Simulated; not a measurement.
MoPd: equation of state with PBEsol

Crystal: MoPd.

```xyz
2
Lattice="1.3877 0.8012 4.6448 -1.3877 0.8012 4.6448 0.0000 -1.6023 4.6448" Properties=species:S:1:pos:R:3 pbc="T T T"
Pd    0.0000    0.0000    6.9672
Mo    0.0000    0.0000    0.0000
```

The cell comes from a database or a generator and needn't be the stable form of this composition.

```yaml
Program: an electronic-structure code
Task: equation of state
Functional: PBEsol
Potentials_or_basis: built-in PAW
Cutoff: 420 eV
Density_cutoff: 1680 eV
k_mesh: 11 × 11 × 11
Occupations: fermi-dirac, width 0.05 eV
Spin: no spin polarisation
```

The equilibrium volume is 14.82 Å³/atom and the bulk modulus at fixed shape and positions is 249 GPa. The pressure derivative of the bulk modulus is 4.8.

Energy against volume, from the lowest point:
```csv
volume (Å³/atom),energy (meV/atom)
14.562,3.43
14.872,0.00
15.182,6.42
15.492,21.57
15.801,44.46
16.111,74.20
16.421,109.99
```

All runs of the series together: 57 s on 2 threads of Intel(R) Xeon(R) Processor @ 2.50GHz (Skylake/Cascade Lake), on a shared host.

Caveat: the cell was scaled at fixed shape and fractional positions, which overstates the stiffness of a crystal with free parameters, most of all of layers and chains.
